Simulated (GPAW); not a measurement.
The system is AlSn.

```
Sn Al
1.0
     4.19811    0.00000    0.00000
    -2.09905    3.63567    0.00000
     0.00000    0.00000    3.30685
Sn Al
1 1
Direct
  0.33333 0.66667 0.50000
  0.00000 0.00000 0.00000
```

The cell comes from a database or a generator and needn't be the stable form of this composition.

| Item | Value |
| --- | --- |
| Program | GPAW 26.7.0 |
| Task | relaxation of cell and atoms |
| Functional | PBEsol |
| Dispersion | D4 |
| Potentials or basis | PAW data sets generated in the run's folder for this functional |
| Cutoff | 600 eV |
| Basis | pw |
| k mesh | 6 × 6 × 7 |
| Occupations | fermi-dirac, width 0.05 eV |
| Spin | no spin polarisation |

At the start: pressure -3.6 GPa; volume 25.24 Å³/atom.

Where does the relaxation end?

Over 5 steps the energy falls by 25.9 meV/atom and the volume is 23.72 Å³/atom (-6.0 %); space group P-6m2 (No. 187, to 0.05 Å).

The path:
```
step  energy change (eV)  largest force (eV/Å)  pressure (GPa)  volume (Å³)
   1              0.0000                0.0000           -3.55        50.47
   2             -0.0168                0.0000           -2.95        49.87
   3             -0.0514                0.0000            0.40        47.19
   4             -0.0518                0.0000           -0.01        47.46
   5             -0.0518                0.0000            0.04        47.43
```

Final structure:
```cif
data_structure
_symmetry_space_group_name_H-M 'P 1'
_symmetry_Int_Tables_number 1
_cell_length_a 4.1511
_cell_length_b 4.1511
_cell_length_c 3.1786
_cell_angle_alpha 90.000
_cell_angle_beta 90.000
_cell_angle_gamma 120.000
_cell_volume 47.43
loop_
_atom_site_label
_atom_site_type_symbol
_atom_site_fract_x
_atom_site_fract_y
_atom_site_fract_z
_atom_site_occupancy
Sn1 Sn 0.33333 0.66667 0.50000 1
Al1 Al 0.00000 0.00000 0.00000 1
```

Caveat: the real-space grid changes only in steps as the cell moves; pairwise dispersion overbinds metals, which lowers pressure and volume.

Run time: the PBEsol+D4 cell relaxation behind this (2 atoms in its input) took 1.8 min of wall time on one thread of Intel Xeon Platinum 8259CL (Skylake/Cascade Lake). The host was shared with other jobs, which can slow a run.
